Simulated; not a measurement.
# TiAl3: scans of the energy surface, part 3 of 3

This session takes TiAl3 and sets out to disturb the structure and relax it again and break the symmetry and see whether a relaxation comes back.

DFT PBEsol, scalar-relativistic, plane waves, PAW. The steps go on from the part before.

## (8) Relaxing from there

The input, input.yaml:

```yaml
crystal:
  lattice:
    - [3.9483448101, 0.0, 0.0]
    - [0.0, 3.9483448101, 0.0]
    - [0.0, 0.0, 7.8966896202]
  atoms:
    - { symbol: Ti, position: [-0.0082405226, 0.0250082182, -0.0259829545] }
    - { symbol: Ti, position: [0.0082405226, -0.0250082182, 0.5259829545] }
    - { symbol: Al, position: [0.5178057698, 0.4933013559, 0.5182262809] }
    - { symbol: Al, position: [0.4821942302, 0.5066986441, -0.0182262809] }
    - { symbol: Al, position: [0.4448611023, 0.0052445376, 0.2440672982] }
    - { symbol: Al, position: [0.5551388977, -0.0052445376, 0.7559327018] }
    - { symbol: Al, position: [0.0252645506, 0.5092300343, 0.2439426502] }
    - { symbol: Al, position: [-0.0252645506, 0.4907699657, 0.7560573498] }
basis:
  ecutwfc: 420
kpoints:
  mp_grid: { grid: [8, 8, 4] }
hamiltonian:
  xc: pbesol
scf:
  occupations: { method: gaussian, width: 0.15 }
output:
  forces: true
  stress: true
  eigenvalues: true
relax:
  adjacent_minimum: "off"
  f_tol: 0.01
  max_steps: 80
  cell: { stress_tol: 0.1 }
```

Started as:

```sh
> dft run input.yaml --threads 2 --pin off --max-ram 5120MiB --backend cpu --events-out ev --progress --plain --runs-dir out
```

The log of the run:

```text
Warning: RAYON_NUM_THREADS=2 ignored (pool sized by the plan → 2); use --threads N
Engine: dft, aarch64-unknown-linux-gnu
Pseudopotentials: kind: paw
Pseudopotential: Ti, paw, valence charge 12, recommended cutoff 420 eV (normal), Ti.paw
Pseudopotential: Al, paw, valence charge 3, recommended cutoff 420 eV (normal), Al.paw
Functional definition: PBEsol
  exchange = pbesol_x
  correlation = pbesol_c
Crystal: 8 atoms, lattice volume = 123.105 Å³
Basis set: ecut = 420 eV, 2435 PW (Γ), exchange–correlation on 54×54×108 points (8 copies of the dense FFT grid, shifted against one another)
Bands: 29, of which v1, the nominal top of the filled ones, is band 21 counted from 1 (20 counted from 0)
Symmetry: 1 space group operations
Space group: P1 (ITA 1), of the structure as read, at distance tolerance 5.0e-5 Å
k-points: 132 of 256 (time reversal used)
Non-local potential: Ti, projectors of the file, l = 0: 3, l = 1: 2, l = 2: 3, l = 3: 1
Non-local potential: Al, projectors of the file, l = 0: 2, l = 1: 2, l = 2: 1
PAW form: soft (Blöchl's): semilocal exchange-correlation on the pseudo side does not see the compensation charge
PAW frozen core: Ti, regenerated for the run's functional, and the local potential with it (the file was generated under x = pbe(κ = 0.804, μ = 0.2195149727645171), c = pbe(β = 0.06672455060314922))
PAW frozen core: Al, regenerated for the run's functional, and the local potential with it (the file was generated under x = pbe(κ = 0.804, μ = 0.2195149727645171), c = pbe(β = 0.06672455060314922))
PAW one-centre angular grid: Ti, 590 points (default); XC on 64 Gauss nodes
PAW one-centre angular grid: Al, 110 points (default); XC on 64 Gauss nodes
Initial density: superposition of atomic densities (neutral atoms: chi_scale 0, normalization atom), corrected by the library's trained network
Initial wavefunctions: pseudopotential atomic-orbital guess
Functional: x = pbesol(κ = 0.804, μ = 0.12345679012345678), c = pbesol(β = 0.046)
SCF iter   1: F=—  HF=-8096.905028 eV  |F-HF|=—  |Δ(HF+E_count)|=         —  Δρ=4.14e-3  dr2=2.52e-2  ethr=1.77e-3  ⟨swp⟩=6.4  Hψ=19086  notcnv=0
preconditioner: auto → Kerker (q_TF=auto, 2.281 Å⁻¹)  [metal: Δε(μ)=0.003 eV  Ē_g=5.342 eV  σ=0.150 eV  W_gap=0.01  n_scr=28 (ndim 8)  ℏωp=17.1 eV  f_vac=0.000  D(μ)=4.70/eV (n_scr^D=38)]
SCF iter   2: F=—  HF=-8096.902398 eV  |F-HF|=—  |Δ(HF+E_count)|=   2.63e-3  Δρ=2.15e-3  dr2=7.34e-3  ethr=6.00e-5  ⟨swp⟩=1.0  Hψ=4889  notcnv=0
SCF iter   3: F=—  HF=-8096.901291 eV  |F-HF|=—  |Δ(HF+E_count)|=   1.11e-3  Δρ=4.11e-4  dr2=4.85e-4  ethr=1.75e-5  ⟨swp⟩=2.9  Hψ=6063  notcnv=0
SCF iter   4: F=—  HF=-8096.901223 eV  |F-HF|=—  |Δ(HF+E_count)|=   6.87e-5  Δρ=1.10e-4  dr2=1.88e-5  ethr=1.15e-6  ⟨swp⟩=2.1  Hψ=4603  notcnv=0
SCF iter   5: F=—  HF=-8096.901122 eV  |F-HF|=—  |Δ(HF+E_count)|=   1.01e-4  Δρ=2.26e-5  dr2=7.16e-7  ethr=4.46e-8  ⟨swp⟩=2.0  Hψ=6144  notcnv=0
SCF iter   6: F=-8096.901122 eV  HF=-8096.901122 eV  |F-HF|=2.92e-8  |Δ(HF+E_count)|=   1.04e-7  Δρ=5.17e-6  dr2=4.13e-8  ethr=2.38e-10  ⟨swp⟩=8.6  Hψ=16663  notcnv=0
SCF 1 converged in 6 iterations: F = -8096.901122 eV  dr2 = 4.13e-8
relax step   1: F+E_penalty+E_count = -8096.90112201 eV  Δ(F+E_penalty+E_count) = +0.000e0 eV  max|allowed force component| = 2.613e0 eV/Å  Δτ_max = 0.0000 Å  P = +4.410 GPa  Ω = 123.105 Å³  (6 SCF iters, dr2 threshold 1.00e-7 eV, accepted)
Crystal: 8 atoms, lattice volume = 119.247 Å³
Basis set: ecut = 420 eV, 2349 PW (Γ), exchange–correlation on 54×54×108 points (8 copies of the dense FFT grid, shifted against one another)
Initial density: handed on by an earlier stage of this run
Initial wavefunctions: those handed on with the density
SCF iter   1: F=—  HF=-8098.340645 eV  |F-HF|=—  |Δ(HF+E_count)|=         —  Δρ=2.01e-2  dr2=2.51e0  ethr=3.10e-3  ⟨swp⟩=7.2  Hψ=19296  notcnv=0
preconditioner: auto → Kerker (q_TF=auto, 2.293 Å⁻¹)  [metal: Δε(μ)=0.011 eV  Ē_g=5.483 eV  σ=0.150 eV  W_gap=0.04  n_scr=28 (ndim 8)  ℏωp=17.3 eV  f_vac=0.000  D(μ)=4.58/eV (n_scr^D=38)]
SCF iter   2: F=—  HF=-8098.122574 eV  |F-HF|=—  |Δ(HF+E_count)|=   2.18e-1  Δρ=1.14e-2  dr2=9.68e-1  ethr=3.10e-3  ⟨swp⟩=1.0  Hψ=4884  notcnv=0
SCF iter   3: F=—  HF=-8097.987623 eV  |F-HF|=—  |Δ(HF+E_count)|=   1.35e-1  Δρ=1.35e-3  dr2=6.96e-3  ethr=2.31e-3  ⟨swp⟩=2.1  Hψ=5360  notcnv=0  defer=14
SCF iter   4: F=—  HF=-8097.986712 eV  |F-HF|=—  |Δ(HF+E_count)|=   9.11e-4  Δρ=3.74e-4  dr2=3.28e-4  ethr=1.66e-5  ⟨swp⟩=2.1  Hψ=5311  notcnv=0  defer=53
SCF iter   5: F=—  HF=-8097.986706 eV  |F-HF|=—  |Δ(HF+E_count)|=   5.64e-6  Δρ=1.08e-4  dr2=1.75e-5  ethr=7.81e-7  ⟨swp⟩=2.6  Hψ=6318  notcnv=0  defer=199
SCF iter   6: F=-8097.986701 eV  HF=-8097.986701 eV  |F-HF|=3.71e-7  |Δ(HF+E_count)|=   5.10e-6  Δρ=2.21e-5  dr2=4.96e-7  ethr=1.90e-9  ⟨swp⟩=8.5  Hψ=21037  notcnv=0
SCF 2 converged in 6 iterations: F = -8097.986701 eV  dr2 = 4.96e-7
relax step   2: F+E_penalty+E_count = -8097.98670096 eV  Δ(F+E_penalty+E_count) = -1.086e0 eV  max|allowed force component| = 8.970e-1 eV/Å  Δτ_max = 0.1949 Å  P = +4.194 GPa  Ω = 119.247 Å³  energy of the carried Pulay correction = +1.176e-3 eV  (6 SCF iters, dr2 threshold 8.00e-7 eV, accepted)
Crystal: 8 atoms, lattice volume = 123.014 Å³
iter 1 solved again at ethr=3.38e-4 eV; its pass at ethr=3.10e-3 eV (dr2=1.42e-1 eV) is discarded
SCF iter   1: F=—  HF=-8098.159750 eV  |F-HF|=—  |Δ(HF+E_count)|=         —  Δρ=6.23e-3  dr2=1.43e-1  ethr=3.38e-4  ⟨swp⟩=1.0  Hψ=21158  notcnv=0
preconditioner: auto → Kerker (q_TF=auto, 2.281 Å⁻¹)  [metal: Δε(μ)=0.001 eV  Ē_g=5.363 eV  σ=0.150 eV  W_gap=0.00  n_scr=28 (ndim 8)  ℏωp=17.1 eV  f_vac=0.000  D(μ)=4.63/eV (n_scr^D=38)]
SCF iter   2: F=—  HF=-8098.141377 eV  |F-HF|=—  |Δ(HF+E_count)|=   1.84e-2  Δρ=3.57e-3  dr2=5.73e-2  ethr=3.38e-4  ⟨swp⟩=1.0  Hψ=3828  notcnv=0
SCF iter   3: F=—  HF=-8098.129972 eV  |F-HF|=—  |Δ(HF+E_count)|=   1.14e-2  Δρ=3.42e-4  dr2=2.67e-4  ethr=1.37e-4  ⟨swp⟩=2.0  Hψ=4830  notcnv=0
SCF iter   4: F=—  HF=-8098.130135 eV  |F-HF|=—  |Δ(HF+E_count)|=   1.62e-4  Δρ=1.18e-4  dr2=2.33e-5  ethr=6.36e-7  ⟨swp⟩=2.2  Hψ=5580  notcnv=0
SCF iter   5: F=—  HF=-8098.130129 eV  |F-HF|=—  |Δ(HF+E_count)|=   5.20e-6  Δρ=2.40e-5  dr2=9.19e-7  ethr=5.54e-8  ⟨swp⟩=2.5  Hψ=5864  notcnv=0
SCF iter   6: F=-8098.130129 eV  HF=-8098.130129 eV  |F-HF|=1.96e-8  |Δ(HF+E_count)|=   2.72e-7  Δρ=5.77e-6  dr2=2.74e-8  ethr=1.90e-9  ⟨swp⟩=7.7  Hψ=17172  notcnv=0
SCF 3 converged in 6 iterations: F = -8098.130129 eV  dr2 = 2.74e-8
relax step   3: F+E_penalty+E_count = -8098.13012901 eV  Δ(F+E_penalty+E_count) = -1.434e-1 eV  max|allowed force component| = 1.846e-2 eV/Å  Δτ_max = 0.0864 Å  P = +0.117 GPa  Ω = 123.014 Å³  energy of the carried Pulay correction = +2.730e-5 eV  (6 SCF iters, dr2 threshold 8.00e-7 eV, accepted)
Crystal: 8 atoms, lattice volume = 123.142 Å³
iter 1 solved again at ethr=5.51e-7 eV; its pass at ethr=3.10e-3 eV (dr2=2.31e-4 eV) is discarded
SCF iter   1: F=—  HF=-8098.130404 eV  |F-HF|=—  |Δ(HF+E_count)|=         —  Δρ=3.16e-4  dr2=2.56e-4  ethr=5.51e-7  ⟨swp⟩=2.1  Hψ=18606  notcnv=0
preconditioner: auto → Kerker (q_TF=auto, 2.281 Å⁻¹)  [metal: Δε(μ)=0.001 eV  Ē_g=5.359 eV  σ=0.150 eV  W_gap=0.00  n_scr=28 (ndim 8)  ℏωp=17.1 eV  f_vac=0.000  D(μ)=4.65/eV (n_scr^D=38)]
SCF iter   2: F=—  HF=-8098.130533 eV  |F-HF|=—  |Δ(HF+E_count)|=   1.29e-4  Δρ=1.71e-4  dr2=9.29e-5  ethr=5.51e-7  ⟨swp⟩=1.0  Hψ=3828  notcnv=0
SCF iter   3: F=—  HF=-8098.130515 eV  |F-HF|=—  |Δ(HF+E_count)|=   1.87e-5  Δρ=1.97e-5  dr2=1.94e-6  ethr=2.21e-7  ⟨swp⟩=2.3  Hψ=5005  notcnv=0
iter 4 did not close the SCF: its close was put off for the readings that it lacked (scf_convergence_deferred on its scf_iter line)
SCF iter   4: F=-8098.130514 eV  HF=-8098.130514 eV  |F-HF|=4.30e-8  |Δ(HF+E_count)|=   4.71e-7  Δρ=6.38e-6  dr2=6.34e-8  ethr=4.62e-9  ⟨swp⟩=2.2  Hψ=4964  notcnv=0
iter 5 did not close the SCF: its close was put off for the readings that it lacked (scf_convergence_deferred on its scf_iter line)
SCF iter   5: F=-8098.130514 eV  HF=-8098.130514 eV  |F-HF|=1.49e-9  |Δ(HF+E_count)|=   1.08e-8  Δρ=1.45e-6  dr2=2.22e-9  ethr=1.51e-10  ⟨swp⟩=2.4  Hψ=5938  notcnv=0
SCF iter   6: F=-8098.130514 eV  HF=-8098.130514 eV  |F-HF|=7.73e-11  |Δ(HF+E_count)|=  8.01e-10  Δρ=3.52e-7  dr2=1.29e-10  ethr=5.27e-12  ⟨swp⟩=1.7  Hψ=11535  notcnv=0
SCF 4 converged in 6 iterations: F = -8098.130514 eV  dr2 = 1.29e-10
relax step   4: F+E_penalty+E_count = -8098.13051422 eV  Δ(F+E_penalty+E_count) = -3.852e-4 eV  max|allowed force component| = 4.499e-4 eV/Å  Δτ_max = 0.0028 Å  P = -0.001 GPa  Ω = 123.142 Å³  energy of the carried Pulay correction = -1.114e-5 eV  (6 SCF iters, dr2 threshold 2.77e-7 eV, accepted)
Initial wavefunctions: pseudopotential atomic-orbital guess (no wavefunctions were taken with the density)
iter 1 solved again at ethr=5.75e-7 eV; its pass at ethr=3.10e-3 eV (dr2=2.42e-4 eV) is discarded
SCF iter   1: F=—  HF=-8098.130415 eV  |F-HF|=—  |Δ(HF+E_count)|=         —  Δρ=2.94e-6  dr2=8.00e-9  ethr=5.75e-7  ⟨swp⟩=2.6  Hψ=27046  notcnv=0
eigensolver tolerance schedule: the retry pair's looser diagonalisation over-reported the residual by 30185.29 of it (diagonalisation noise at an unbounded share of the residual, at the tolerance the schedule requests for it); recorded, not acted on — ethr = c·dr2/N_el stays at c = 1.0e-1
preconditioner: auto → Kerker (q_TF=auto, 2.281 Å⁻¹)  [metal: Δε(μ)=0.007 eV  Ē_g=5.354 eV  σ=0.150 eV  W_gap=0.03  n_scr=28 (ndim 8)  ℏωp=17.1 eV  f_vac=0.000  D(μ)=4.65/eV (n_scr^D=38)]
SCF iter   2: F=—  HF=-8098.130576 eV  |F-HF|=—  |Δ(HF+E_count)|=   1.61e-4  Δρ=1.43e-6  dr2=2.25e-9  ethr=1.91e-11  ⟨swp⟩=3.1  Hψ=8068  notcnv=0
SCF iter   3: F=—  HF=-8098.130576 eV  |F-HF|=—  |Δ(HF+E_count)|=  1.27e-11  Δρ=9.60e-7  dr2=9.32e-10  ethr=5.35e-12  ⟨swp⟩=1.0  Hψ=3828  notcnv=0
iter 4 did not close the SCF: its close was put off for the readings that it lacked (scf_convergence_deferred on its scf_iter line)
SCF iter   4: F=-8098.130576 eV  HF=-8098.130576 eV  |F-HF|=2.55e-11  |Δ(HF+E_count)|=    0.00e0  Δρ=2.09e-7  dr2=5.36e-11  ethr=2.22e-12  ⟨swp⟩=2.0  Hψ=4353  notcnv=0
iter 5 did not close the SCF: its close was put off for the readings that it lacked (scf_convergence_deferred on its scf_iter line)
SCF iter   5: F=-8098.130576 eV  HF=-8098.130576 eV  |F-HF|=4.55e-12  |Δ(HF+E_count)|=  9.09e-12  Δρ=7.27e-8  dr2=7.45e-12  ethr=1.00e-12  ⟨swp⟩=1.0  Hψ=3828  notcnv=0
iter 6 did not close the SCF: its close was put off for the readings that it lacked (scf_convergence_deferred on its scf_iter line)
SCF iter   6: F=-8098.130576 eV  HF=-8098.130576 eV  |F-HF|=0.00e0  |Δ(HF+E_count)|=  1.82e-12  Δρ=4.08e-8  dr2=2.20e-12  ethr=1.00e-12  ⟨swp⟩=1.0  Hψ=3828  notcnv=0
iter 7 did not close the SCF: its close was put off for the readings that it lacked (scf_convergence_deferred on its scf_iter line)
SCF iter   7: F=-8098.130576 eV  HF=-8098.130576 eV  |F-HF|=1.82e-12  |Δ(HF+E_count)|=  1.82e-12  Δρ=2.20e-8  dr2=6.19e-13  ethr=1.00e-12  ⟨swp⟩=1.0  Hψ=3828  notcnv=0
SCF iter   8: F=-8098.130576 eV  HF=-8098.130576 eV  |F-HF|=9.09e-13  |Δ(HF+E_count)|=  9.09e-13  Δρ=1.12e-8  dr2=1.62e-13  ethr=1.00e-12  ⟨swp⟩=1.1  Hψ=8239  notcnv=0
SCF 5 converged in 8 iterations: F = -8098.130576 eV  dr2 = 1.62e-13
relax step   5: F+E_penalty+E_count = -8098.13057597 eV  Δ(F+E_penalty+E_count) = -6.175e-5 eV  max|allowed force component| = 4.457e-4 eV/Å  Δτ_max = 0.0000 Å  P = +0.006 GPa  Ω = 123.142 Å³  stress off target by 1.71e-2 GPa  SCF on the basis re-selected at this cell (its energy is not comparable with the rows above)  (8 SCF iters)
basis re-selected at this cell: Δ(F+E_penalty+E_count) = -6.175e-5 eV, ΔP = +0.007 GPa vs the last step (what re-selecting the basis moved, of the pressure what is left beyond the Pulay correction that the steps carried, after the strain that the cell walked since its last selection, with what the two solves' SCF thresholds leave and, on support functions, any second-order correction that the steps lacked; it is no measure of the basis error at this ecutwfc). This SCF's stress stands 1.71e-2 GPa from its target on what of the cell is left free (relax.cell.stress_tol is 1.00e-1 GPa) and its largest allowed force component is 4.46e-4 eV/Å (relax.f_tol is 1.00e-2 eV/Å): within both
SCF converged after 8 iterations
Free energy (F): -8098.130576 eV
Harris-Foulkes:  -8098.130576 eV  (|F-HF|=9.09e-13)
Internal energy: -8098.078249 eV  (E = F + TS)
E sigma→0 (E₀):  -8098.104412 eV
Entropy (-TS):   -0.052327 eV (-6.541 meV/atom)
Fermi energy:    10.437696 eV
--- Per-component energies (eV) ---
  E_band       = -290.888206
  E_kinetic    = 692.277936
  E_local      = -2366.208043  (includes V_loc(G=0)·N_el)
  E_nonlocal   = 84.295642
  E_hartree    = 1044.298924
  E_xc         = -433.957901
  E_vxc        = -423.355492  (∫ρ·V_xc dr)
  E_paw        = -4776.362008  (= ΣΔE_a)
  E_vpaw       = -366.496316  (= ΣTr[D̂ρ^β])
  E_aug_tail   = 0.000202  (compensation charges beyond the density's cutoff)
  E_ewald      = -2342.816605
  E_core_change = 0.393603  (= ΣΔE_core)
  E_smearing   = -0.052327  (= −TS)
  E_closure    = 0.000000  (closes the sum)
  Σ components = -8098.130576   (vs F -8098.130576, Δ=0.00e0)
--- Forces (eV/Å), atoms counted from 1 ---
  atom   1  Ti     0.00015709     0.00004011     0.00042328
  atom   2  Ti    -0.00027191     0.00005352    -0.00044570
  atom   3  Al     0.00011866    -0.00000087     0.00012132
  atom   4  Al     0.00005404    -0.00008964    -0.00016099
  atom   5  Al    -0.00000315    -0.00012855    -0.00003797
  atom   6  Al    -0.00008272     0.00008447    -0.00011928
  atom   7  Al    -0.00000220    -0.00002478     0.00011415
  atom   8  Al     0.00003019     0.00006574     0.00010519
  max |Σ_I F_I| component: 8.26e-9 eV/Å
--- Stress (GPa, compression-positive) ---
        0.009778       0.005307       0.009643
        0.005307       0.003727      -0.009360
        0.009643      -0.009360       0.003723
  P = ⅓ Tr σ = 0.0057 GPa (0.057 kbar)
--- Band table (eV; the first three rows and the last of 132) ---
  k-point 0: bands = ["-46.2359", "-46.2350", "-22.6711", "-22.6500", "-22.6498", "-22.6498", "-22.6484", "-22.6484", "-0.3870", "1.6288", "2.4381", "7.3356", "7.3361", "8.1829", "8.1834", "8.2392", "8.2950", "8.2957", "8.2962", "10.6062", "10.6063", "10.6063", "10.8568", "11.1526", "11.2031", "11.2037", "11.4029", "11.4631", "11.8367"]
  k-point 1: bands = ["-46.2357", "-46.2351", "-22.6680", "-22.6530", "-22.6497", "-22.6496", "-22.6486", "-22.6486", "-0.2344", "0.9377", "3.3718", "6.3198", "7.4368", "8.0605", "8.2036", "8.2041", "8.2836", "8.2843", "8.8148", "10.4016", "10.6408", "10.6466", "10.6468", "10.8178", "11.0460", "11.0466", "11.7707", "12.2129", "12.3202"]
  k-point 2: bands = ["-46.2354", "-46.2354", "-22.6605", "-22.6605", "-22.6492", "-22.6492", "-22.6491", "-22.6491", "0.2166", "0.2167", "4.7999", "4.7999", "7.7132", "7.7133", "8.2480", "8.2480", "8.2486", "8.2486", "9.5127", "9.5131", "10.7270", "10.7271", "10.7949", "10.7950", "10.7952", "10.7954", "12.5204", "12.5204", "13.1078"]
  k-point 131: bands = ["-46.2338", "-46.2338", "-22.6671", "-22.6671", "-22.6670", "-22.6670", "-22.6564", "-22.6564", "3.7134", "3.7134", "4.6790", "4.6790", "4.6797", "4.6797", "6.0094", "6.0095", "8.0549", "8.0551", "8.1075", "8.1078", "8.1079", "8.1082", "11.3420", "11.3420", "11.6316", "11.6316", "12.8851", "12.8857", "13.0529"]
--- Relaxed structure (4 steps of the walk, 4 accepted, 1 SCFs on fresh bases) ---
  F+E_penalty+E_count = -8098.13057597 eV   max|allowed force component| = 4.457e-4 eV/Å   (the final SCF, on the basis selected at the relaxed cell)
  cell:  # Å, volume = 123.1420 Å³
    - [3.948623144917851, -0.0001238885618681611, -0.00022505919253023926]
    - [-0.0001238885618681611, 3.9488006443972643, 0.000218528454037305]
    - [-0.0004501183850604785, 0.00043705690807461, 7.897601699440957]
  atoms:
    - { symbol: Ti, position: [-5.756810702840074e-6, -8.193936065187614e-8, -9.060453469302178e-6] }
    - { symbol: Ti, position: [8.209594852866762e-6, -2.055845635046057e-6, 0.5000091533598169] }
    - { symbol: Al, position: [0.4999998875267013, 0.4999992204685117, 0.4999965430746976] }
    - { symbol: Al, position: [0.4999953045999694, 0.5000031926038171, 3.9501128350711505e-6] }
    - { symbol: Al, position: [0.5000003453932789, 6.580229689457922e-6, 0.25000077977848945] }
    - { symbol: Al, position: [0.5000032321159262, -5.005057270258479e-6, 0.7500019804355895] }
    - { symbol: Al, position: [-6.525589277941333e-7, 0.5000031880325964, 0.24999825115950886] }
    - { symbol: Al, position: [-5.698610978704585e-7, 0.49999496150765177, 0.7499984025325325] }
```

Wall time 2.3 min (2 threads of Arm Neoverse V1, shared host); peak memory 0.65 GiB.

Relaxation path:

| step | energy from step 1 (eV/cell) | largest force component (eV/Å) | pressure (GPa) | volume (Å³) |
| --- | --- | --- | --- | --- |
| 1 | 0.0000 | 2.6128 | 4.41 | 123.10 |
| 2 | -1.0856 | 0.8970 | 4.19 | 119.25 |
| 3 | -1.2290 | 0.0185 | 0.12 | 123.01 |
| 4 | -1.2294 | 0.0004 | 0.00 | 123.14 |
| 5 | -1.2295 | 0.0004 | 0.01 | 123.14 |

Step 1 is the start. Step 5 repeats the geometry before it on a plane-wave basis chosen anew for that cell, so its energy need not be comparable with the rows above.

|  | before | after | change |
| --- | --- | --- | --- |
| a (Å) | 3.948 | 3.949 | 0.0 % |
| b (Å) | 3.948 | 3.949 | 0.0 % |
| c (Å) | 7.897 | 7.898 | 0.0 % |
| volume (Å³/atom) | 15.39 | 15.39 | 0.0 % |
| shortest distance (Å) | 2.440 | 2.792 | +14.4 % |
| space group (0.01 Å) | P1 | Pm-3m | changed |

## (9) Outcome

This closing draws on all 3 parts. Changes of volume or cell count from the first structure of part 1.

| quantity | value |
| --- | --- |
| cost of the disturbance (symmetry broken, then relaxed, step 3) | 269.3 meV/atom |
| end of the relaxation, from the reference (symmetry broken, then relaxed, step 3) | -0.0 meV/atom |
| final space group (symmetry broken, then relaxed, step 3) | Pm-3m (tolerance 0.05 Å; reference Pm-3m) |
| volume change (symmetry broken, then relaxed, step 3) | +0.06 % |
| cost of the disturbance (test of stability by relaxation, step 6) | 153.7 meV/atom |
| end of the relaxation, from the reference (test of stability by relaxation, step 6) | -0.0 meV/atom |
| final space group (test of stability by relaxation, step 6) | Pm-3m (tolerance 0.05 Å; reference Pm-3m) |
| volume change (test of stability by relaxation, step 6) | +0.03 % |

In words: Symmetry broken, then relaxed, step 3: it comes back to the reference (within 1.5 meV/atom), so the structure resists this disturbance. Test of stability by relaxation, step 6: the relaxation returns to the undisturbed structure, within 1.5 meV/atom: a sign of a true local minimum against this disturbance.
